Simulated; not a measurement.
Program: an electronic-structure code.

Input:

```yaml
crystal:
  lattice:
    - [5.804357, 0.0, 0.0]
    - [0.0, 5.2834, 0.0]
    - [0.0, 0.0, 15.674248]
  atoms:
    - { symbol: Si, position: [0.0, 0.0, 0.0637989] }
    - { symbol: Si, position: [0.5, 0.25, 0.0637989] }
    - { symbol: O, position: [6.038e-05, 0.00504525, 0.17472208] }
    - { symbol: O, position: [0.1947, 0.25, 0.0637989] }
    - { symbol: O, position: [0.4999983, 0.00288687, 0.13001368] }
    - { symbol: O, position: [0.8053, 0.25, 0.0637989] }
    - { symbol: Si, position: [0.50008403, -0.00899452, 0.27034601] }
    - { symbol: Si, position: [1.00009317, 0.24994507, 0.26418682] }
    - { symbol: O, position: [0.50012526, -0.11583163, 0.37862251] }
    - { symbol: O, position: [0.68720952, 0.24997198, 0.26463887] }
    - { symbol: O, position: [6.233e-05, -0.00548383, 0.32635663] }
    - { symbol: O, position: [0.31294993, 0.2499786, 0.26468705] }
    - { symbol: Si, position: [0.0, 0.5, 0.0637989] }
    - { symbol: Si, position: [0.5, 0.75, 0.0637989] }
    - { symbol: O, position: [6.292e-05, 0.49500889, 0.17476677] }
    - { symbol: O, position: [0.1947, 0.75, 0.0637989] }
    - { symbol: O, position: [0.50000451, 0.49706918, 0.13017873] }
    - { symbol: O, position: [0.8053, 0.75, 0.0637989] }
    - { symbol: Si, position: [0.50009894, 0.50903745, 0.27003413] }
    - { symbol: Si, position: [1.00009407, 0.75012053, 0.2586367] }
    - { symbol: O, position: [0.50009247, 0.61533207, 0.37846201] }
    - { symbol: O, position: [0.69348714, 0.7501593, 0.24478162] }
    - { symbol: O, position: [7.04e-05, 0.50557697, 0.32636177] }
    - { symbol: O, position: [0.30666272, 0.75015, 0.2447974] }
    - { symbol: H, position: [-0.07037646, 0.30808607, 0.52417879] }
    - { symbol: H, position: [-0.05383765, 0.39508065, 0.4866788] }
basis:
  ecutwfc: 420.0
kpoints:
  mp_grid: { grid: [2, 2, 1] }
hamiltonian:
  xc: pbe
  dispersion: d3bj
  pseudopotentials: { kind: paw, paw: { folder: soft_1 } }
scf:
  occupations: { method: fermi_dirac, width: 0.05 }
  lower_state_search: "off"
  max_iter: 70
neb:
  images: 3
  f_tol: 0.05
  max_iterations: 8
  order_check: false
  constraints: [{ sites: [0, 1, 3, 5, 12, 13, 15, 17] }]
  final_atoms:
    - { symbol: Si, position_ang: [0.0, 0.0, 0.06379891] }
    - { symbol: Si, position_ang: [0.49999998, 0.25, 0.06379891] }
    - { symbol: O, position_ang: [-0.00025032, -3.171e-05, 0.17474391] }
    - { symbol: O, position_ang: [0.19469999, 0.25, 0.06379891] }
    - { symbol: O, position_ang: [0.49999517, 1.424e-05, 0.12633344] }
    - { symbol: O, position_ang: [0.80529996, 0.25, 0.06379891] }
    - { symbol: Si, position_ang: [0.49965769, 0.0004675, 0.28393869] }
    - { symbol: Si, position_ang: [0.99974714, 0.24972096, 0.26191505] }
    - { symbol: O, position_ang: [0.49912083, 0.01172506, 0.38896651] }
    - { symbol: O, position_ang: [0.68847244, 0.25000991, 0.2580652] }
    - { symbol: O, position_ang: [-0.00018603, -0.00030478, 0.32695988] }
    - { symbol: O, position_ang: [0.31098902, 0.25006137, 0.25792883] }
    - { symbol: Si, position_ang: [0.0, 0.5, 0.06379891] }
    - { symbol: Si, position_ang: [0.49999998, 0.75, 0.06379891] }
    - { symbol: O, position_ang: [-0.0002548, 0.49996516, 0.17474421] }
    - { symbol: O, position_ang: [0.19469999, 0.75, 0.06379891] }
    - { symbol: O, position_ang: [0.49999726, 0.50001348, 0.12633637] }
    - { symbol: O, position_ang: [0.80529996, 0.75, 0.06379891] }
    - { symbol: Si, position_ang: [0.499672, 0.50046871, 0.28393169] }
    - { symbol: Si, position_ang: [0.99977545, 0.74972345, 0.26191555] }
    - { symbol: O, position_ang: [0.49923161, 0.5117523, 0.38896121] }
    - { symbol: O, position_ang: [0.68847744, 0.75001442, 0.2580877] }
    - { symbol: O, position_ang: [-0.00016684, 0.49969757, 0.32695939] }
    - { symbol: O, position_ang: [0.31099312, 0.75006252, 0.25790246] }
    - { symbol: H, position_ang: [0.49749285, 0.34221206, 0.41486577] }
    - { symbol: H, position_ang: [-0.501802, -0.1578568, 0.41485339] }
```

Launched with:

```bash
$ dft run input.yaml --threads 2 --pin off --max-ram 5120MiB --backend cpu --events-out ev --progress --plain --runs-dir out
```

**Question.** What happens when this is run?

**Answer.** The program refused the input.

```
Error: 26 input errors — fix all and re-run
  1. invalid value for `neb.final_atoms`: atom 0 takes position alone, and under basis.gaussian position_ang alone
  2. invalid value for `neb.final_atoms`: atom 1 takes position alone, and under basis.gaussian position_ang alone
  3. invalid value for `neb.final_atoms`: atom 2 takes position alone, and under basis.gaussian position_ang alone
  4. invalid value for `neb.final_atoms`: atom 3 takes position alone, and under basis.gaussian position_ang alone
  5. invalid value for `neb.final_atoms`: atom 4 takes position alone, and under basis.gaussian position_ang alone
  6. invalid value for `neb.final_atoms`: atom 5 takes position alone, and under basis.gaussian position_ang alone
  7. invalid value for `neb.final_atoms`: atom 6 takes position alone, and under basis.gaussian position_ang alone
[...]
 24. invalid value for `neb.final_atoms`: atom 23 takes position alone, and under basis.gaussian position_ang alone
 25. invalid value for `neb.final_atoms`: atom 24 takes position alone, and under basis.gaussian position_ang alone
 26. invalid value for `neb.final_atoms`: atom 25 takes position alone, and under basis.gaussian position_ang alone
```

The PBE-D3(BJ) path search behind this (26 atoms in its input) lasted 0.03 s of wall time on 2 threads of Arm Neoverse V1. The host was shared, so the time is rough. The program was a development build.
